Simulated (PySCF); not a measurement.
# C2H5BCl2 (SMILES ClBCCCl) at M06-2X/6-31G(d) (spherical functions)

Aim: the vertical singlet–triplet gap of C2H5BCl2 at M06-2X/6-31G* (spherical functions), from 2 runs. 

The calculation is run with PySCF 2.14.0.

## Step 1: The system as given

C2H5BCl2: 10 atoms, total charge 0, spin state singlet. As SMILES, `ClBCCCl`. Geometry: relaxed at GFN2-xTB. This is one conformer, not always the lowest.

Bond lengths: Cl1–B2 1.688 Å, B2–C3 1.584 Å, C3–C4 1.521 Å, C4–Cl5 1.791 Å, B2–H6 1.174 Å, C3–H7 1.094 Å, C3–H8 1.094 Å, C4–H9 1.090 Å, C4–H10 1.090 Å. Some angles: Cl1–B2–C3 121.1°, B2–C3–C4 115.8°, C3–C4–Cl5 110.8°, Cl1–B2–H6 118.7°, C3–B2–H6 120.2°, B2–C3–H7 108.8°, B2–C3–H8 109.1°, C4–C3–H7 108.9°, C4–C3–H8 108.9°, C3–C4–H9 111.5°.

## Step 2: The energy at M06-2X/6-31G(d) (spherical functions)

The input, input.py:

```python
# ClBCCCl
from pyscf import gto, dft

mol = gto.M(
    atom='''
Cl  -1.922060  -0.242990   1.508360
B   -0.243160  -0.410940   1.460330
C    0.573610  -0.097780   0.140070
C   -0.251940   0.340600  -1.060190
Cl   0.798560   0.653090  -2.476170
H    0.314900  -0.773390   2.427250
H    1.317850   0.674090   0.359430
H    1.159900  -0.979660  -0.135460
H   -0.959550  -0.431470  -1.362900
H   -0.788100   1.268440  -0.860720
''',
    verbose=4,
    basis='6-31g*',
    max_memory=1860,
    charge=0,
)

calc0 = dft.RKS(mol)
calc0.xc = 'm06-2x'
calc0.conv_tol = 1e-10
calc0.grids.level = 8
calc0.kernel()
if not calc0.converged:
    calc0 = calc0.newton().run(calc0.mo_coeff, calc0.mo_occ)

etot = calc0.e_tot
print('Final energy', etot)
```

Command:

```sh
$ OMP_NUM_THREADS=1 python input.py
```

Output:

```text
PySCF version 2.14.0

[INPUT] num. atoms = 10
[INPUT] num. electrons = 56
[INPUT] charge = 0
[INPUT] spin (= nelec alpha-beta = 2S) = 0
[INPUT] symmetry False subgroup None
[INPUT] Mole.unit = angstrom
[INPUT] Symbol           X                Y                Z      unit          X                Y                Z       unit  Magmom
[INPUT]  1 Cl    -1.922060000000  -0.242990000000   1.508360000000 AA   -3.632166994982  -0.459184551008   2.850387297249 Bohr   0.0
[INPUT]  2 B     -0.243160000000  -0.410940000000   1.460330000000 AA   -0.459505804449  -0.776564053629   2.759623751486 Bohr   0.0
[INPUT]  3 C      0.573610000000  -0.097780000000   0.140070000000 AA    1.083965802312  -0.184777420460   0.264693938268 Bohr   0.0
[INPUT]  4 C     -0.251940000000   0.340600000000  -1.060190000000 AA   -0.476097599823   0.643640718027  -2.003468740003 Bohr   0.0
[INPUT]  5 Cl     0.798560000000   0.653090000000  -2.476170000000 AA    1.509059694033   1.234161234692  -4.679283137864 Bohr   0.0
[INPUT]  6 H      0.314900000000  -0.773390000000   2.427250000000 AA    0.595074756626  -1.461495287477   4.586837735851 Bohr   0.0
[INPUT]  7 H      1.317850000000   0.674090000000   0.359430000000 AA    2.490375573258   1.273845483308   0.679224260952 Bohr   0.0
[INPUT]  8 H      1.159900000000  -0.979660000000  -0.135460000000 AA    2.191893331883  -1.851289095191  -0.255982300834 Bohr   0.0
[INPUT]  9 H     -0.959550000000  -0.431470000000  -1.362900000000 AA   -1.813286702826  -0.815360130966  -2.575507735170 Bohr   0.0
[INPUT] 10 H     -0.788100000000   1.268440000000  -0.860720000000 AA   -1.489293158770   2.397004205443  -1.626525069936 Bohr   0.0

nuclear repulsion = 241.715666298129
number of shells = 44
number of NR pGTOs = 203
number of NR cGTOs = 88
basis = 6-31g*
ecp = {}

******** <class 'pyscf.dft.rks.RKS'> ********
method = RKS
initial guess = minao
damping factor = 0
level_shift factor = 0
DIIS = <class 'pyscf.scf.diis.CDIIS'>
diis_start_cycle = 1
diis_space = 8
diis_damp = 0
SCF conv_tol = 1e-10
SCF conv_tol_grad = None
SCF max_cycles = 50
direct_scf = True
direct_scf_tol = 1e-13
XC library pyscf.dft.libxc version 7.0.0
    S. Lehtola, C. Steigemann, M. J.T. Oliveira, and M. A.L. Marques.,  SoftwareX 7, 1–5 (2018)
XC functionals = m06-2x
    Y. Zhao and D. G. Truhlar.,  Theor. Chem. Acc. 120, 215 (2008)
    Y. Zhao and D. G. Truhlar.,  Theor. Chem. Acc. 120, 215 (2008)
radial grids:
    Treutler-Ahlrichs [JCP 102, 346 (1995); DOI:10.1063/1.469408] (M4) radial grids

becke partition: Becke, JCP 88, 2547 (1988); DOI:10.1063/1.454033
pruning grids: <function nwchem_prune>
grids dens level: 8
symmetrized grids: False
atomic radii adjust function: <function treutler_atomic_radii_adjust>
small_rho_cutoff = 0
Set gradient conv threshold to 1e-05
Initial guess from minao.
tot grids = 823336
init E= -1024.94654944073
  HOMO = -0.330379435368654  LUMO = -0.0611582199642204  gap/eV = 7.32588
cycle= 1 E= -1024.34194399391  delta_E= 0.605  |g|= 0.318  |ddm|= 2.79
  HOMO = -0.319882354050457  LUMO = -0.0297250249545851  gap/eV = 7.89558
cycle= 2 E= -1024.35719141795  delta_E= -0.0152  |g|= 0.267  |ddm|= 0.748
  HOMO = -0.342436834243148  LUMO = -0.0107696250034288  gap/eV = 9.02512
cycle= 3 E= -1024.37598236638  delta_E= -0.0188  |g|= 0.0335  |ddm|= 0.332
  HOMO = -0.347390425054023  LUMO = -0.0118923733904293  gap/eV = 9.12937
cycle= 4 E= -1024.37628220867  delta_E= -0.0003  |g|= 0.0166  |ddm|= 0.0508
  HOMO = -0.345817003158657  LUMO = -0.0111501262488316  gap/eV = 9.10675
cycle= 5 E= -1024.376355393  delta_E= -7.32e-05  |g|= 0.00296  |ddm|= 0.0194
  HOMO = -0.345739141321995  LUMO = -0.010893275389614  gap/eV = 9.11162
cycle= 6 E= -1024.37635799192  delta_E= -2.6e-06  |g|= 0.000683  |ddm|= 0.00489
  HOMO = -0.345853067872033  LUMO = -0.0109640267739861  gap/eV = 9.11279
cycle= 7 E= -1024.37635814784  delta_E= -1.56e-07  |g|= 0.000113  |ddm|= 0.00134
  HOMO = -0.345835999462213  LUMO = -0.0109523244946406  gap/eV = 9.11265
cycle= 8 E= -1024.37635815211  delta_E= -4.27e-09  |g|= 2.69e-05  |ddm|= 0.000209
  HOMO = -0.345839756158651  LUMO = -0.0109510981621486  gap/eV = 9.11278
cycle= 9 E= -1024.37635815241  delta_E= -2.96e-10  |g|= 4.95e-06  |ddm|= 6.18e-05
  HOMO = -0.345839628276532  LUMO = -0.0109514568307656  gap/eV = 9.11277
cycle= 10 E= -1024.37635815242  delta_E= -1.05e-11  |g|= 1.79e-06  |ddm|= 9.08e-06
  HOMO = -0.345839776807427  LUMO = -0.01095104031632  gap/eV = 9.11279
Extra cycle  E= -1024.37635815241  delta_E= 5e-12  |g|= 1.4e-06  |ddm|= 3.97e-06
converged SCF energy = -1024.37635815241
Final energy -1024.3763581524126
```

Run time: 1.8 min. Hardware: 1 thread of Arm Neoverse V1, shared host; peak memory 0.53 GiB.

## Step 3: The triplet, same level

The input, run.py:

```python
from pyscf import gto, dft

system = gto.M(
    atom='''
Cl  -1.922060  -0.242990   1.508360
B   -0.243160  -0.410940   1.460330
C    0.573610  -0.097780   0.140070
C   -0.251940   0.340600  -1.060190
Cl   0.798560   0.653090  -2.476170
H    0.314900  -0.773390   2.427250
H    1.317850   0.674090   0.359430
H    1.159900  -0.979660  -0.135460
H   -0.959550  -0.431470  -1.362900
H   -0.788100   1.268440  -0.860720
''',
    basis='6-31g*',
    verbose=3,
    charge=0,
    spin=2,
    max_memory=1860,
)

calc0 = dft.UKS(system, xc='m06-2x')
calc0.conv_tol = 1e-10
calc0.grids.level = 8
calc0.kernel()
if not calc0.converged:
    calc0 = calc0.newton().run(calc0.mo_coeff, calc0.mo_occ)

energy = calc0.e_tot
print('E = %.10f Eh' % energy)
```

Command:

```sh
$ OMP_NUM_THREADS=1 python run.py
```

Output:

```text
WARN: HOMO -0.0611582199642169 >= LUMO -0.330379435368653

WARN: HOMO -0.127323586028248 >= LUMO -0.205197417005567

WARN: HOMO -0.145378174942844 >= LUMO -0.209106424052352

WARN: HOMO -0.158363573908181 >= LUMO -0.21284100680025

WARN: HOMO -0.156050884196237 >= LUMO -0.208039293280168

WARN: HOMO -0.157510107369196 >= LUMO -0.207715986272606

WARN: HOMO -0.158507638617345 >= LUMO -0.208079784212415

WARN: HOMO -0.15861716757057 >= LUMO -0.208064061225633

WARN: HOMO -0.158673284316758 >= LUMO -0.208110273237397

WARN: HOMO -0.158660732392158 >= LUMO -0.208128083286521

WARN: HOMO -0.158651879817738 >= LUMO -0.208134114889833

WARN: HOMO -0.15864320172795 >= LUMO -0.208132325805574

WARN: HOMO -0.158641719213071 >= LUMO -0.208133185666571

WARN: HOMO -0.158643304509617 >= LUMO -0.208134836224405

WARN: HOMO -0.158642073474813 >= LUMO -0.208134323150595

WARN: HOMO -0.158642544009944 >= LUMO -0.208134621913515

converged SCF energy = -1024.18089263424  <S^2> = 2.0048151  2S+1 = 3.0032083
E = -1024.1808926342 Eh
```

Run time: 5.1 min. Hardware: 1 thread of Arm Neoverse V1, shared host; peak memory 0.55 GiB.

## Step 4: What came out

Level: M06-2X/6-31G* (spherical functions).

| quantity | value |
| --- | --- |
| singlet: total energy | -1024.37636 Eh |
| singlet: dipole moment | 1.59 D |
| singlet: HOMO energy | -9.41 eV |
| singlet: LUMO energy | -0.30 eV |
| singlet: HOMO–LUMO gap | 9.11 eV |
| triplet: total energy | -1024.18089 Eh |
| triplet: dipole moment | 0.54 D |
| triplet: HOMO energy (highest over α and β) | -4.32 eV |
| triplet: ⟨S²⟩ | 2.005 |
| vertical energy of the triplet above the singlet | 5.319 eV |

At this shape the triplet lies 5.32 eV (123 kcal/mol) above the singlet. Mulliken charges (singlet) run from -0.44 on C3 to +0.21 on H10.
